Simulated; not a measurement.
# Ti3InC: a line through a two-coordinate scan, part 2 of 2

Aim: follow the energy of Ti₃InC (Pm-3m, No. 221; 5 atoms in the cell) along one coordinate, equal normal strain along x and y, with the other held at engineering shear strain xy = −22.0 %.

DFT PBEsol, scalar-relativistic, plane waves, PAW. The steps go on from the part before.

## Step 6: Point (−22.0 %, −3.7 %)

Input file input.yaml:

```yaml
crystal:
  lattice:
    - [4.0448172847, -0.4618809315, 0.0]
    - [-0.4618809315, 4.0448172847, 0.0]
    - [0.0, 0.0, 4.1989175591]
  atoms:
    - { symbol: Ti, position: [0.5, 0.5, 0.0] }
    - { symbol: Ti, position: [0.5, 0.0, 0.5] }
    - { symbol: Ti, position: [0.0, 0.5, 0.5] }
    - { symbol: In, position: [0.0, 0.0, 0.0] }
    - { symbol: C, position: [0.5, 0.5, 0.5] }
basis:
  ecutwfc: 520.0
kpoints:
  mp_grid: { grid: [10, 10, 10] }
hamiltonian:
  xc: pbesol
  pseudopotentials: { kind: paw }
scf:
  occupations: { method: gaussian, width: 0.15 }
output:
  forces: true
  stress: true
  eigenvalues: true
```

On the command line:

```bash
$ dft run input.yaml --threads 2 --pin off --max-ram 4096MiB --backend cpu --events-out ev --progress --plain --runs-dir out
```

Output (excerpt; [...] marks lines left out):

```text
[...]
SCF converged after 7 iterations
Free energy (F): -13195.255052 eV
[...]
E sigma→0 (E₀):  -13195.237128 eV
Entropy (-TS):   -0.035848 eV (-7.170 meV/atom)
Fermi energy:    15.630632 eV
[...]
--- Forces (eV/Å), atoms counted from 1 ---
  atom   1  Ti     0.00000000    -0.00000000    -0.00000000
  atom   2  Ti     0.00000000     0.00000000    -0.00000000
  atom   3  Ti     0.00000000     0.00000000     0.00000000
  atom   4  In    -0.00000000     0.00000000     0.00000000
  atom   5  C      0.00000000     0.00000000    -0.00000000
[...]
--- Stress (GPa, compression-positive) ---
       28.685778      28.082708      -0.000000
       28.082708      28.685778      -0.000000
       -0.000000      -0.000000       6.660588
  P = ⅓ Tr σ = 21.3440 GPa (213.440 kbar)
--- Band table (eV; the first three rows and the last of 186) ---
[...]
```

Run time: 27 s. Hardware: 2 threads of Arm Neoverse N1, shared host; peak memory 0.66 GiB.

That is 339 meV/atom from the zero.

## Step 7: The run at (−22.0 %, 0.0 %)

input.yaml, as its differences from that of step 6:

```diff
@@ -2,4 +2,4 @@
   lattice:
-    - [4.0448172847, -0.4618809315, 0.0]
-    - [-0.4618809315, 4.0448172847, 0.0]
+    - [4.1989175591, -0.4618809315, 0.0]
+    - [-0.4618809315, 4.1989175591, 0.0]
     - [0.0, 0.0, 4.1989175591]
```

On the command line:

```bash
$ dft run input.yaml --threads 2 --pin off --max-ram 4096MiB --backend cpu --events-out ev --progress --plain --runs-dir out
```

Output (excerpt; [...] marks lines left out):

```text
Warning: RAYON_NUM_THREADS=2 ignored (pool sized by the plan → 2); use --threads N
[...]
[... 5 set-up lines as earlier in the session ...]
[...]
Crystal: 5 atoms, lattice volume = 73.135 Å³
Basis set: ecut = 520 eV, 1971 PW (Γ), exchange–correlation on 64×64×64 points (8 copies of the dense FFT grid, shifted against one another)
Bands: 32, of which v1, the nominal top of the filled ones, is band 27 counted from 1 (26 counted from 0)
[... 1 set-up line as earlier in the session ...]
Space group: Cmmm (ITA 65), of the structure as read, at distance tolerance 4.2e-5 Å
k-points: 186 of 1000
[...]
SCF iter   1: F=—  HF=-13195.957717 eV  |F-HF|=—  |Δ(HF+E_count)|=         —  Δρ=9.78e-3  dr2=9.69e-2  ethr=1.77e-3  ⟨swp⟩=4.8  Hψ=23417  notcnv=0
[...]
SCF iter   7: F=-13195.934762 eV  HF=-13195.934762 eV  |F-HF|=1.34e-8  |Δ(HF+E_count)|=   8.13e-8  Δρ=5.57e-6  dr2=2.85e-8  ethr=1.89e-10  ⟨swp⟩=6.5  Hψ=22956  notcnv=0
[...]
SCF converged after 7 iterations
Free energy (F): -13195.934762 eV
[...]
E sigma→0 (E₀):  -13195.917031 eV
Entropy (-TS):   -0.035463 eV (-7.093 meV/atom)
Fermi energy:    14.327059 eV
[...]
--- Forces (eV/Å), atoms counted from 1 ---
  atom   1  Ti     0.00000000     0.00000000     0.00000000
  atom   2  Ti     0.00000000    -0.00000000     0.00000000
  atom   3  Ti     0.00000000     0.00000000     0.00000000
  atom   4  In     0.00000000     0.00000000     0.00000000
  atom   5  C      0.00000000     0.00000000     0.00000000
[...]
--- Stress (GPa, compression-positive) ---
        8.023111      21.013392       0.000000
       21.013392       8.023111       0.000000
        0.000000       0.000000      -0.372095
  P = ⅓ Tr σ = 5.2247 GPa (52.247 kbar)
--- Band table (eV; the first three rows and the last of 186) ---
[...]
```

It took 30 s on 2 threads of Arm Neoverse N1, shared host; peak memory 0.68 GiB.

That is 203 meV/atom from the zero.

## Step 8: The run at (−22.0 %, 3.7 %)

input.yaml, as its differences from that of step 7:

```diff
@@ -2,4 +2,4 @@
   lattice:
-    - [4.1989175591, -0.4618809315, 0.0]
-    - [-0.4618809315, 4.1989175591, 0.0]
+    - [4.3530178335, -0.4618809315, 0.0]
+    - [-0.4618809315, 4.3530178335, 0.0]
     - [0.0, 0.0, 4.1989175591]
```

On the command line:

```bash
$ dft run input.yaml --threads 2 --pin off --max-ram 4096MiB --backend cpu --events-out ev --progress --plain --runs-dir out
```

Output (excerpt; [...] marks lines left out):

```text
[...]
SCF converged after 7 iterations
Free energy (F): -13196.016713 eV
[...]
E sigma→0 (E₀):  -13195.995701 eV
Entropy (-TS):   -0.042024 eV (-8.405 meV/atom)
Fermi energy:    13.129728 eV
[...]
--- Forces (eV/Å), atoms counted from 1 ---
  atom   1  Ti     0.00000000     0.00000000     0.00000000
  atom   2  Ti    -0.00000000     0.00000000     0.00000000
  atom   3  Ti     0.00000000    -0.00000000     0.00000000
  atom   4  In    -0.00000000    -0.00000000     0.00000000
  atom   5  C      0.00000000     0.00000000     0.00000000
[...]
--- Stress (GPa, compression-positive) ---
       -6.173734      15.626095       0.000000
       15.626095      -6.173734       0.000000
        0.000000       0.000000      -5.283084
  P = ⅓ Tr σ = -5.8769 GPa (-58.769 kbar)
--- Band table (eV; the first three rows and the last of 186) ---
[...]
```

Wall time 32 s (2 threads of Arm Neoverse N1, shared host); peak memory 0.7 GiB.

That is 187 meV/atom from the zero.

## Step 9: Point (−22.0 %, 7.3 %)

input.yaml, as its differences from that of step 8:

```diff
@@ -2,4 +2,4 @@
   lattice:
-    - [4.3530178335, -0.4618809315, 0.0]
-    - [-0.4618809315, 4.3530178335, 0.0]
+    - [4.5066982162, -0.4618809315, 0.0]
+    - [-0.4618809315, 4.5066982162, 0.0]
     - [0.0, 0.0, 4.1989175591]
```

On the command line:

```bash
$ dft run input.yaml --threads 2 --pin off --max-ram 4096MiB --backend cpu --events-out ev --progress --plain --runs-dir out
```

Output (excerpt; [...] marks lines left out):

```text
[...]
SCF converged after 7 iterations
Free energy (F): -13195.668152 eV
[...]
E sigma→0 (E₀):  -13195.641119 eV
Entropy (-TS):   -0.054067 eV (-10.813 meV/atom)
Fermi energy:    12.033742 eV
[...]
--- Forces (eV/Å), atoms counted from 1 ---
  atom   1  Ti     0.00000000     0.00000000     0.00000000
  atom   2  Ti    -0.00000000     0.00000000     0.00000000
  atom   3  Ti    -0.00000000    -0.00000000     0.00000000
  atom   4  In     0.00000000     0.00000000     0.00000000
  atom   5  C      0.00000000     0.00000000     0.00000000
[...]
--- Stress (GPa, compression-positive) ---
      -15.437983      11.560008       0.000000
       11.560008     -15.437983       0.000000
        0.000000       0.000000      -8.981359
  P = ⅓ Tr σ = -13.2858 GPa (-132.858 kbar)
--- Band table (eV; the first three rows and the last of 186) ---
[...]
```

Run time: 34 s. Hardware: 2 threads of Arm Neoverse N1, shared host; peak memory 0.74 GiB.

That is 256 meV/atom from the zero.

## Step 10: Changed: xc_grid 2, hubbard.sites [{species: Ti, l: d, u_eff: 6.0}], hubbard.double_counting fll

input.yaml, as its differences from that of step 9:

```diff
@@ -13,2 +13,3 @@
   ecutwfc: 520.0
+  xc_grid: 2
 kpoints:
@@ -18,2 +19,3 @@
   pseudopotentials: { kind: paw }
+  hubbard: { sites: [{ species: Ti, l: d, u_eff: 6.0 }], double_counting: fll }
 scf:
@@ -22,3 +24,3 @@
   forces: true
+  eigenvalues: true
   stress: true
-  eigenvalues: true
```

On the command line:

```bash
$ dft run input.yaml --threads 2 --pin off --max-ram 4096MiB --backend cpu --events-out ev --progress --plain --runs-dir out
```

Output (excerpt; [...] marks lines left out):

```text
Warning: RAYON_NUM_THREADS=2 ignored (pool sized by the plan → 2); use --threads N
Ti: projections on atomic orbitals take those of the free atom [Ne] 3s2 3p6 3d2 4s2, of charge +0.00 (hamiltonian.pseudopotentials.projection_atoms); the dataset's partial waves leave at most 4.1e-7 of an orbital's norm unspanned inside its sphere
In: projections on atomic orbitals take those of the free atom [Kr] 4d10 5s2 5p1, of charge +0.00 (hamiltonian.pseudopotentials.projection_atoms); the dataset's partial waves leave at most 3.8e-6 of an orbital's norm unspanned inside its sphere
C: projections on atomic orbitals take those of the free atom [He] 2s2 2p2, of charge +0.00 (hamiltonian.pseudopotentials.projection_atoms); the dataset's partial waves leave at most 3.7e-9 of an orbital's norm unspanned inside its sphere
[...]
[... 1 set-up line as earlier in the session ...]
[...]
SCF iter  20: F=-13178.798522 eV  HF=-13178.798522 eV  |F-HF|=1.22e-8  |Δ(HF+E_count)|=   3.03e-7  Δρ=8.50e-6  dr2=5.08e-8  ethr=1.52e-10  ⟨swp⟩=6.2  Hψ=22683  notcnv=0
[...]
SCF converged after 20 iterations
Free energy (F): -13178.798522 eV
[...]
E sigma→0 (E₀):  -13178.784694 eV
Entropy (-TS):   -0.027655 eV (-5.531 meV/atom)
Fermi energy:    12.722366 eV
[...]
--- Forces (eV/Å), atoms counted from 1 ---
  atom   1  Ti     0.00000000     0.00000000     0.00000000
  atom   2  Ti    -0.00000000     0.00000000     0.00000000
  atom   3  Ti    -0.00000000     0.00000000     0.00000000
  atom   4  In     0.00000000     0.00000000     0.00000000
  atom   5  C      0.00000000     0.00000000     0.00000000
[...]
--- Stress (GPa, compression-positive) ---
       -5.423283       7.144297       0.000000
        7.144297      -5.423283       0.000000
        0.000000       0.000000       3.880071
  P = ⅓ Tr σ = -2.3222 GPa (-23.222 kbar)
--- Band table (eV; the first three rows and the last of 186) ---
[...]
Occupation matrices written to <dir>
```

Wall time 1.9 min (2 threads of Arm Neoverse N1, shared host); peak memory 1.3 GiB.

| run | ending | energy change | pressure (GPa) | gap (eV) | force (eV/Å) | cycles | time |
| --- | --- | --- | --- | --- | --- | --- | --- |
| step 9 | converged | 0 | -13.3 | 0.00 | 0.00 | 7 | 34 s |
| variant | converged | +3.37 eV/atom (U changed: no physical gain or loss) | -2.3 | 0.00 | 0.00 | 20 | 1.9 min |

Changing the Hubbard U moves the energy by +3.37 eV/atom, and the pressure goes from -13.3 to -2.3 GPa. The U term adds an energy of its own, so the shift says nothing about which run is better. Cost: 20 SCF cycles against 7, 1.9 min against 34 s.

## Step 11: Grid point (−22.0 %, 11.0 %)

input.yaml, as its differences from that of step 9:

```diff
@@ -2,4 +2,4 @@
   lattice:
-    - [4.5066982162, -0.4618809315, 0.0]
-    - [-0.4618809315, 4.5066982162, 0.0]
+    - [4.6607984906, -0.4618809315, 0.0]
+    - [-0.4618809315, 4.6607984906, 0.0]
     - [0.0, 0.0, 4.1989175591]
```

On the command line:

```bash
$ dft run input.yaml --threads 2 --pin off --max-ram 4096MiB --backend cpu --events-out ev --progress --plain --runs-dir out
```

Output (excerpt; [...] marks lines left out):

```text
[...]
SCF converged after 7 iterations
Free energy (F): -13195.016545 eV
[...]
E sigma→0 (E₀):  -13194.982937 eV
Entropy (-TS):   -0.067215 eV (-13.443 meV/atom)
Fermi energy:    11.030042 eV
[...]
--- Forces (eV/Å), atoms counted from 1 ---
  atom   1  Ti    -0.00000000    -0.00000000     0.00000000
  atom   2  Ti     0.00000000    -0.00000000     0.00000000
  atom   3  Ti    -0.00000000     0.00000000     0.00000000
  atom   4  In     0.00000000     0.00000000     0.00000000
  atom   5  C      0.00000000     0.00000000     0.00000000
[...]
--- Stress (GPa, compression-positive) ---
      -21.259677       8.543462       0.000000
        8.543462     -21.259677       0.000000
        0.000000       0.000000     -11.711944
  P = ⅓ Tr σ = -18.0771 GPa (-180.771 kbar)
--- Band table (eV; the first three rows and the last of 186) ---
[...]
```

Wall time 37 s (2 threads of Arm Neoverse N1, shared host); peak memory 0.76 GiB.

That is 387 meV/atom from the zero.

## Step 12: What came out

The summary covers parts 1 to 2.

| equal normal strain along x and y (%) | step | energy (meV/atom) | slope (meV/atom per %) | pressure (GPa) |
| --- | --- | --- | --- | --- |
| −11.0 | 3 | 1140 | −172 | 76 |
| −7.3 | 5 | 634 | −107 | 44 |
| −3.7 | 6 | 339 | −57 | 21 |
| 0.0 | 7 | 203 | −19 | 5 |
| 3.7 | 8 | 187 | 9 | −6 |
| 7.3 | 9 | 256 | 28 | −13 |
| 11.0 | 11 | 387 | 42 | −18 |

Energies count from the relaxed crystal. Slopes come from the forces (and the stress, where the cell changes), not from differences of energies.

| run | outcome |
| --- | --- |
| step 4, run with mp_grid.grid [7, 7, 7], ecutwfc left out (against step 3) | +1.7 meV/atom |
| step 10, run with xc_grid 2, hubbard.sites [{species: Ti, l: d, u_eff: 6.0}], hubbard.double_counting fll (against step 9) | +3.37 eV/atom; the pressure goes from -13.3 to -2.3 GPa |

What this shows: The lowest point of the line is at 3.7 %, 187 meV/atom from the zero. A fit to energies and slopes at the lowest point and its two neighbours puts the minimum at 2.38 %, with a curvature of about 7.2 meV/atom per %². Divided by the reference volume, that is a stiffness of about 780 GPa for this pattern of strain. The highest point computed, at −11.0 %, lies 953 meV/atom above the lowest. This is one cut through a surface in two coordinates; the map's lowest point lies off it.
